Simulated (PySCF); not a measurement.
**C₃H₉Cl₃Si₂: NMR shifts, electronic excitations and K edges in gas and solvents**

Aim: compute the NMR shifts, electronic excitations and K edges of C₃H₉Cl₃Si₂ (`C[Si](C)(Cl)[Si](C)(Cl)Cl`), and see what a dielectric continuum does where one was used.

Computed with PySCF 2.14.0, with density-fitted response routines of our own, on a single molecule, in the gas phase or a continuum. Atoms are numbered from 0 throughout.

**What was measured.**

U. Herzog, Habilitationsschrift, TU Bergakademie Freiberg, 2002/2003 reports, for a solution: ²⁹Si shift of Si4 against TMS 24.7 ppm; ²⁹Si shift of Si1 against TMS 15 ppm.

How close the calculation comes is told below.

**1. The molecule as given**

17 atoms, charge 0, multiplicity 1; geometry from: GFN2-xTB. The atoms were then displaced at random by about 0.01 Å, so the start is not that level's minimum.

Bonds of the start (Å): C0–Si1 1.88, Si1–C2 1.92, Si1–Cl3 2.04, Si1–Si4 2.35, Si4–C5 1.91, Si4–Cl6 2.04, Si4–Cl7 2.03, C0–H8 1.10, C0–H9 1.11, C0–H10 1.08, C2–H11 1.07, C2–H12 1.07, C2–H13 1.09, C5–H14 1.07, C5–H15 1.08, C5–H16 1.08.

**2. Geometry optimisation at PBE0-D3(BJ)/def2-SVP**

What the job is given:

```
{"job": {"xc": "PBE0", "basis": "def2-SVP", "d3": "d3bj", "grid": 1, "shake": 0.01, "kind": "geom"}, "charge": 0, "multiplicity": 1}
C     -1.410340     1.664160    -0.300930
Si    -0.808830    -0.002750     0.319020
C     -2.053850    -1.369440    -0.187010
Cl    -0.731430     0.082870     2.358400
Si     1.352500    -0.455090    -0.472000
C      2.760980     0.137950     0.679330
Cl     1.659670     0.445060    -2.274420
Cl     1.645380    -2.442860    -0.767900
H     -0.820420     2.510040     0.090040
H     -2.455000     1.875120     0.023950
H     -1.417580     1.735610    -1.380280
H     -2.151790    -1.407600    -1.249740
H     -1.715860    -2.334120     0.138130
H     -3.031080    -1.201340     0.268460
H      2.772620     1.204650     0.771940
H      3.737340    -0.163870     0.314910
H      2.651190    -0.266540     1.678280
```

Run with:

```sh
$ OMP_NUM_THREADS=1 python probes_run.py task.json out
```

One launch serves the whole session: the jobs run in the order shown.

What it wrote:

```text
step   0  E = -2077.99955375  max force = 0.026474
step   1  E = -2078.00766415  max force = 0.007240
step   2  E = -2078.00853893  max force = 0.003961
step   3  E = -2078.00873181  max force = 0.001436
step   4  E = -2078.00878644  max force = 0.000781
step   5  E = -2078.00883627  max force = 0.001029
step   6  E = -2078.00887159  max force = 0.001091
step   7  E = -2078.00893341  max force = 0.000928
step   8  E = -2078.00900940  max force = 0.001135
step   9  E = -2078.00908211  max force = 0.001155
step  10  E = -2078.00913394  max force = 0.001302
step  11  E = -2078.00918135  max force = 0.000689
step  12  E = -2078.00918983  max force = 0.000347
optimisation converged
```

Run time: 2.7 min. Hardware: 1 thread of Intel Xeon 6975P-C, shared host; peak memory 0.88 GiB.

Relaxation path:

```
step  energy from step 0 (eV)  largest force component (eV/Å)
   0                   0.0000                          1.3613
   1                  -0.2207                          0.3723
   2                  -0.2445                          0.2037
   3                  -0.2497                          0.0738
   4                  -0.2512                          0.0402
   5                  -0.2526                          0.0529
   6                  -0.2536                          0.0561
   7                  -0.2552                          0.0477
   8                  -0.2573                          0.0584
   9                  -0.2593                          0.0594
  10                  -0.2607                          0.0670
  11                  -0.2620                          0.0354
  12                  -0.2622                          0.0178
```

Distances of close pairs at the start and the end, largest changes first:

```
   bond  before (Å)  after (Å)  change (Å)
 Si4–C5       1.913      1.859      -0.054
Si1–Cl3       2.043      2.095      +0.052
 Si1–C2       1.917      1.866      -0.051
Si4–Cl6       2.038      2.087      +0.049
Si4–Cl7       2.031      2.079      +0.048
 C2–H11       1.068      1.102      +0.034
 C5–H14       1.071      1.101      +0.030
 C2–H12       1.073      1.100      +0.027
```

The end geometry stands in the next job.

```
                         at the end point                value
  point group (found at 0.08 Å tolerance)                   C1
rotational constants (GHz, main isotopes)  1.005, 0.619, 0.543
                        dipole moment (D)                 1.76
```

**3. NMR shieldings: PBE0/pcSseg-1 in benzene**

What the job is given:

```
{"job": {"kind": "nmr", "xc": "PBE0", "basis": "pcSseg-1", "solvent": "benzene", "pop": true}, "charge": 0, "multiplicity": 1}
C     -1.433355     1.596130    -0.147234
Si    -0.864131    -0.140059     0.247642
C     -1.870181    -1.452989    -0.615490
Cl    -0.992952    -0.423581     2.319484
Si     1.396522    -0.406234    -0.261492
C      2.616857     0.461683     0.840194
Cl     1.617212     0.291293    -2.216282
Cl     1.828430    -2.439784    -0.259737
H     -0.861349     2.339491     0.427815
H     -2.500457     1.719810     0.094339
H     -1.287081     1.799210    -1.219863
H     -1.788792    -1.320368    -1.706197
H     -1.491127    -2.453359    -0.360354
H     -2.931394    -1.389470    -0.330107
H      2.440154     1.547945     0.819336
H      3.648102     0.262404     0.513042
H      2.490558     0.103039     1.873205
```

Level: GIAO PBE0/pcSseg-1 NMR shielding, non-relativistic, IEF-PCM benzene.

What it wrote:

```text
coarse grid: 16960 points
cycle   1  E = -2078.4639377494  dE =  4.920e-01  |g| = 5.905e-01  |ddm| = 3.712e+00
cycle   2  E = -2078.4376891919  dE =  2.625e-02  |g| = 6.782e-01  |ddm| = 1.246e+00
cycle   3  E = -2078.5548135653  dE = -1.171e-01  |g| = 4.468e-02  |ddm| = 7.231e-01
cycle   4  E = -2078.5552872307  dE = -4.737e-04  |g| = 2.020e-02  |ddm| = 7.988e-02
cycle   5  E = -2078.5553976927  dE = -1.105e-04  |g| = 4.711e-03  |ddm| = 2.923e-02
cycle   6  E = -2078.5554031655  dE = -5.473e-06  |g| = 1.559e-03  |ddm| = 6.882e-03
final grid: 141064 points
cycle   7  E = -2078.5973593048  dE = -3.760e-05  |g| = 9.084e-03  |ddm| = 2.173e-02
cycle   8  E = -2078.5973530155  dE =  6.289e-06  |g| = 9.991e-03  |ddm| = 1.484e-02
cycle   9  E = -2078.5973782990  dE = -2.528e-05  |g| = 7.150e-04  |ddm| = 8.172e-03
cycle  10  E = -2078.5973783707  dE = -7.164e-08  |g| = 1.394e-04  |ddm| = 8.136e-04
cycle  11  E = -2078.5973783751  dE = -4.404e-09  |g| = 4.205e-05  |ddm| = 2.090e-04
cycle  12  E = -2078.5973783755  dE = -4.102e-10  |g| = 1.073e-05  |ddm| = 5.867e-05
converged SCF energy = -2078.5973783755

GIAO shielding tensors (ppm)
atom      isotropic    diamagn.    paramagn.     s11        s22        s33       span
  0 C      182.901     256.253     -73.352    172.911    185.183    190.610     17.699
  1 Si     323.708     880.518    -556.810    271.248    347.411    352.463     81.215
  2 C      183.997     255.693     -71.696    175.164    185.315    191.512     16.348
  3 Cl     962.830    1150.358    -187.527    915.130    964.592   1008.770     93.640
  4 Si     301.209     878.489    -577.280    282.471    291.751    329.405     46.934
  5 C      177.847     255.792     -77.945    166.304    177.534    189.703     23.400
  6 Cl     880.782    1149.930    -269.148    746.547    917.237    978.562    232.015
  7 Cl     888.384    1149.283    -260.899    760.340    923.179    981.633    221.293
  8 H       30.756      31.447      -0.691     26.658     28.728     36.883     10.226
  9 H       30.509      29.242       1.267     26.030     27.802     37.694     11.663
 10 H       30.797      31.442      -0.645     25.701     29.412     37.280     11.579
 11 H       30.861      30.878      -0.017     26.257     28.896     37.431     11.174
 12 H       30.379      30.522      -0.143     25.533     29.434     36.170     10.637
 13 H       30.588      28.845       1.743     26.072     27.767     37.926     11.854
 14 H       30.623      30.889      -0.266     26.461     28.327     37.082     10.621
 15 H       30.174      27.140       3.034     25.852     27.694     36.975     11.123
 16 H       30.294      30.269       0.025     25.699     28.811     36.372     10.672
```

It took 36 s on 1 thread of Intel Xeon 6975P-C, shared host; peak memory 1.2 GiB.

The references, computed at this level on geometries of the same kind, shield at (ppm): ¹H TMS 31.25, ¹³C TMS 184.9, ²⁹Si TMS 351.9. Their shielding less the atom's gives the shift. The references are single molecules in the same continuum. Atoms listed in one row are averaged.

```
                     atoms                               environment  σ (ppm)  δ (ppm)  measured
                        C5                methyl carbon bonded to Si    177.8      7.0         –
                    C0, C2                methyl carbon bonded to Si    183.4      1.4         –
             H14, H15, H16  hydrogen on a methyl carbon bonded to Si    30.36     0.89         –
H8, H9, H10, H11, H12, H13  hydrogen on a methyl carbon bonded to Si    30.65     0.61         –
                       Si4             silicon bonded to C, 2 Cl, Si    301.2     50.7      24.7
                       Si1             silicon bonded to 2 C, Cl, Si    323.7     28.2      15.0
                  Cl6, Cl7                     chlorine bonded to Si      885        –         –
                       Cl3                     chlorine bonded to Si      963        –         –
```

Measured data from: solution; U. Herzog, Habilitationsschrift, TU Bergakademie Freiberg, 2002/2003, against TMS.

Charges from the same density, by scheme (e):

```
   atoms  Mulliken    IAO  Hirshfeld  ESP fit
  C0, C2     -0.61  -0.72      -0.21    -0.74
     Si1      0.63   0.83       0.32     0.64
     Cl3     -0.36  -0.35      -0.16    -0.26
     Si4      0.71   0.81       0.30     0.34
      C5     -0.60  -0.72      -0.21    -0.69
Cl6, Cl7     -0.33  -0.33      -0.14    -0.19
```

Mayer bond orders: C0–Si1 0.99, Si1–C2 1.00, Si1–Cl3 0.91, Si1–Si4 0.87, Si4–C5 1.00, Si4–Cl6 0.94, Si4–Cl7 0.96.

**4. NMR shieldings: PBE0/pcSseg-1 in chloroform**

Same as in step 3 but for these lines:

```diff
@@ -1,2 +1,2 @@
-{"job": {"kind": "nmr", "xc": "PBE0", "basis": "pcSseg-1", "solvent": "benzene", "pop": true}, "charge": 0, "multiplicity": 1}
+{"job": {"kind": "nmr", "xc": "PBE0", "basis": "pcSseg-1", "solvent": "chloroform", "pop": false}, "charge": 0, "multiplicity": 1}
 C     -1.433355     1.596130    -0.147234
```

Level: GIAO PBE0/pcSseg-1 NMR shielding, non-relativistic, IEF-PCM chloroform.

What it wrote:

```text
coarse grid: 16960 points
cycle   1  E = -2078.4668448337  dE =  4.892e-01  |g| = 5.882e-01  |ddm| = 3.711e+00
cycle   2  E = -2078.4432438423  dE =  2.360e-02  |g| = 6.680e-01  |ddm| = 1.219e+00
cycle   3  E = -2078.5568905246  dE = -1.136e-01  |g| = 3.926e-02  |ddm| = 6.991e-01
cycle   4  E = -2078.5572560374  dE = -3.655e-04  |g| = 1.817e-02  |ddm| = 7.091e-02
cycle   5  E = -2078.5573448583  dE = -8.882e-05  |g| = 3.927e-03  |ddm| = 2.614e-02
cycle   6  E = -2078.5573484721  dE = -3.614e-06  |g| = 1.601e-03  |ddm| = 5.887e-03
final grid: 141064 points
cycle   7  E = -2078.5993050103  dE = -3.770e-05  |g| = 9.141e-03  |ddm| = 2.175e-02
cycle   8  E = -2078.5992988572  dE =  6.153e-06  |g| = 1.002e-02  |ddm| = 1.485e-02
cycle   9  E = -2078.5993242704  dE = -2.541e-05  |g| = 7.090e-04  |ddm| = 8.119e-03
cycle  10  E = -2078.5993243396  dE = -6.925e-08  |g| = 1.291e-04  |ddm| = 7.673e-04
cycle  11  E = -2078.5993243433  dE = -3.690e-09  |g| = 3.898e-05  |ddm| = 1.858e-04
cycle  12  E = -2078.5993243437  dE = -3.411e-10  |g| = 1.023e-05  |ddm| = 5.234e-05
converged SCF energy = -2078.5993243437

GIAO shielding tensors (ppm)
atom      isotropic    diamagn.    paramagn.     s11        s22        s33       span
  0 C      183.065     256.274     -73.208    172.869    185.410    190.917     18.048
  1 Si     322.622     880.517    -557.895    269.483    347.084    351.298     81.816
  2 C      184.128     255.749     -71.621    175.081    185.593    191.710     16.629
  3 Cl     965.004    1150.435    -185.432    917.881    965.629   1011.501     93.620
  4 Si     300.237     878.525    -578.288    281.063    289.731    329.916     48.853
  5 C      177.935     255.795     -77.860    166.214    177.635    189.956     23.742
  6 Cl     883.084    1149.989    -266.905    748.825    919.284    981.143    232.318
  7 Cl     890.735    1149.353    -258.617    762.845    925.372    983.990    221.145
  8 H       30.702      31.390      -0.689     26.579     28.661     36.865     10.285
  9 H       30.459      29.181       1.278     25.955     27.745     37.676     11.720
 10 H       30.757      31.401      -0.644     25.635     29.360     37.277     11.642
 11 H       30.807      30.833      -0.026     26.190     28.823     37.408     11.217
 12 H       30.401      30.533      -0.132     25.558     29.455     36.189     10.631
 13 H       30.531      28.792       1.739     25.991     27.703     37.898     11.907
 14 H       30.528      30.797      -0.269     26.341     28.204     37.039     10.698
 15 H       30.136      27.067       3.069     25.793     27.648     36.967     11.174
 16 H       30.264      30.230       0.034     25.656     28.768     36.368     10.712
```

Wall time 50 s (1 thread of Intel Xeon 6975P-C, shared host); peak memory 1.1 GiB.

Key values: δ C5 7.2, C0 1.6, Si4 51.6, Si1 29.2, H14 0.94, H8 0.64 ppm (means over like atoms).

**5. Shielding tensors: PBE0/pcSseg-1 in tetrahydrofuran**

Same as in step 4 but for these lines:

```diff
@@ -1,2 +1,2 @@
-{"job": {"kind": "nmr", "xc": "PBE0", "basis": "pcSseg-1", "solvent": "chloroform", "pop": false}, "charge": 0, "multiplicity": 1}
+{"job": {"kind": "nmr", "xc": "PBE0", "basis": "pcSseg-1", "solvent": "tetrahydrofuran", "pop": false}, "charge": 0, "multiplicity": 1}
 C     -1.433355     1.596130    -0.147234
```

With the program's defaults for keys left out, this is: GIAO PBE0/pcSseg-1 NMR shielding, non-relativistic, IEF-PCM tetrahydrofuran.

What it wrote:

```text
coarse grid: 16960 points
cycle   1  E = -2078.4679753938  dE =  4.881e-01  |g| = 5.873e-01  |ddm| = 3.711e+00
cycle   2  E = -2078.4454221768  dE =  2.255e-02  |g| = 6.641e-01  |ddm| = 1.210e+00
cycle   3  E = -2078.5577100426  dE = -1.123e-01  |g| = 3.729e-02  |ddm| = 6.900e-01
cycle   4  E = -2078.5580401699  dE = -3.301e-04  |g| = 1.738e-02  |ddm| = 6.760e-02
cycle   5  E = -2078.5581209796  dE = -8.081e-05  |g| = 3.589e-03  |ddm| = 2.491e-02
cycle   6  E = -2078.5581238962  dE = -2.917e-06  |g| = 1.602e-03  |ddm| = 5.471e-03
final grid: 141064 points
cycle   7  E = -2078.6000807472  dE = -3.779e-05  |g| = 9.145e-03  |ddm| = 2.174e-02
cycle   8  E = -2078.6000747108  dE =  6.036e-06  |g| = 9.998e-03  |ddm| = 1.480e-02
cycle   9  E = -2078.6001000013  dE = -2.529e-05  |g| = 7.096e-04  |ddm| = 8.072e-03
cycle  10  E = -2078.6001000706  dE = -6.933e-08  |g| = 1.258e-04  |ddm| = 7.546e-04
cycle  11  E = -2078.6001000741  dE = -3.488e-09  |g| = 3.766e-05  |ddm| = 1.780e-04
cycle  12  E = -2078.6001000744  dE = -3.083e-10  |g| = 1.005e-05  |ddm| = 4.972e-05
converged SCF energy = -2078.6001000744

GIAO shielding tensors (ppm)
atom      isotropic    diamagn.    paramagn.     s11        s22        s33       span
  0 C      183.130     256.279     -73.149    172.853    185.492    191.044     18.191
  1 Si     322.193     880.515    -558.322    268.796    346.845    350.938     82.142
  2 C      184.181     255.773     -71.592    175.052    185.703    191.789     16.737
  3 Cl     965.847    1150.465    -184.618    918.935    966.029   1012.578     93.643
  4 Si     299.854     878.538    -578.683    280.483    288.921    330.159     49.677
  5 C      177.967     255.792     -77.825    166.178    177.667    190.056     23.878
  6 Cl     883.947    1150.011    -266.063    749.660    920.044    982.138    232.478
  7 Cl     891.691    1149.381    -257.690    763.889    926.248    984.936    221.047
  8 H       30.678      31.367      -0.689     26.546     28.632     36.855     10.309
  9 H       30.441      29.158       1.283     25.928     27.725     37.670     11.742
 10 H       30.740      31.384      -0.644     25.606     29.338     37.275     11.669
 11 H       30.784      30.815      -0.031     26.163     28.792     37.397     11.234
 12 H       30.414      30.542      -0.128     25.574     29.469     36.199     10.625
 13 H       30.508      28.772       1.736     25.959     27.678     37.886     11.927
 14 H       30.486      30.759      -0.272     26.289     28.151     37.019     10.731
 15 H       30.125      27.041       3.083     25.774     27.634     36.965     11.191
 16 H       30.254      30.218       0.037     25.641     28.755     36.367     10.725
```

Run time: 36 s. Hardware: 1 thread of Intel Xeon 6975P-C, shared host; peak memory 1.1 GiB.

This run: δ C5 7.3, C0 1.6, Si4 52.0, Si1 29.6, H14 0.96, H8 0.65 ppm (means over like atoms).

**6. NMR shieldings: WP04/pcSseg-1 in chloroform**

Same as in step 5 but for these lines:

```diff
@@ -1,2 +1,2 @@
-{"job": {"kind": "nmr", "xc": "PBE0", "basis": "pcSseg-1", "solvent": "tetrahydrofuran", "pop": false}, "charge": 0, "multiplicity": 1}
+{"job": {"kind": "nmr", "xc": "WP04", "basis": "pcSseg-1", "solvent": "chloroform", "pop": false}, "charge": 0, "multiplicity": 1}
 C     -1.433355     1.596130    -0.147234
```

Level: GIAO WP04/pcSseg-1 NMR shielding, non-relativistic, IEF-PCM chloroform.

What it wrote:

```text
coarse grid: 16960 points
cycle   1  E = -2101.3903527880  dE =  4.300e-01  |g| = 1.003e+00  |ddm| = 3.817e+00
cycle   2  E = -2101.2659225813  dE =  1.244e-01  |g| = 1.185e+00  |ddm| = 2.023e+00
cycle   3  E = -2101.6170764435  dE = -3.512e-01  |g| = 1.195e-01  |ddm| = 1.240e+00
cycle   4  E = -2101.6205025845  dE = -3.426e-03  |g| = 2.576e-02  |ddm| = 1.749e-01
cycle   5  E = -2101.6206691760  dE = -1.666e-04  |g| = 1.112e-02  |ddm| = 4.247e-02
cycle   6  E = -2101.6206995238  dE = -3.035e-05  |g| = 2.188e-03  |ddm| = 1.279e-02
cycle   7  E = -2101.6207005412  dE = -1.017e-06  |g| = 3.370e-04  |ddm| = 2.195e-03
final grid: 141064 points
cycle   8  E = -2101.6666548025  dE = -4.177e-05  |g| = 8.645e-03  |ddm| = 2.575e-02
cycle   9  E = -2101.6666404091  dE =  1.439e-05  |g| = 1.130e-02  |ddm| = 1.665e-02
cycle  10  E = -2101.6666736263  dE = -3.322e-05  |g| = 5.474e-04  |ddm| = 9.848e-03
cycle  11  E = -2101.6666736625  dE = -3.610e-08  |g| = 1.492e-04  |ddm| = 6.421e-04
cycle  12  E = -2101.6666736672  dE = -4.733e-09  |g| = 5.715e-05  |ddm| = 2.204e-04
cycle  13  E = -2101.6666736680  dE = -7.672e-10  |g| = 1.046e-05  |ddm| = 6.563e-05
converged SCF energy = -2101.6666736680

GIAO shielding tensors (ppm)
atom      isotropic    diamagn.    paramagn.     s11        s22        s33       span
  0 C      170.474     257.061     -86.588    161.409    171.975    178.038     16.629
  1 Si     306.859     884.235    -577.375    259.739    328.906    331.933     72.194
  2 C      171.426     256.264     -84.838    163.270    172.560    178.448     15.179
  3 Cl     953.996    1155.093    -201.097    895.294    937.412   1029.281    133.986
  4 Si     285.741     882.239    -596.498    269.578    273.969    313.675     44.096
  5 C      165.659     256.000     -90.341    154.886    164.774    177.317     22.430
  6 Cl     876.820    1154.660    -277.840    736.165    896.264    998.031    261.866
  7 Cl     882.998    1153.809    -270.811    748.330    898.389   1002.275    253.944
  8 H       30.992      32.437      -1.445     27.309     29.115     36.551      9.241
  9 H       30.762      29.367       1.394     26.627     28.286     37.372     10.746
 10 H       31.013      32.426      -1.413     26.318     29.855     36.866     10.548
 11 H       31.074      31.702      -0.628     26.874     29.337     37.013     10.139
 12 H       30.696      31.180      -0.485     26.306     29.936     35.845      9.539
 13 H       30.825      28.860       1.965     26.641     28.261     37.574     10.933
 14 H       30.811      31.784      -0.974     27.045     28.656     36.732      9.687
 15 H       30.440      26.822       3.618     26.424     28.202     36.695     10.272
 16 H       30.556      30.954      -0.398     26.366     29.234     36.068      9.702
```

Wall time 34 s (1 thread of Intel Xeon 6975P-C, shared host); peak memory 1.1 GiB.

This run: δ C5 7.5, C0 2.2, Si4 52.9, Si1 31.8, H14 0.95, H8 0.65 ppm (means over like atoms).

(Continued in part 2 of 2.)
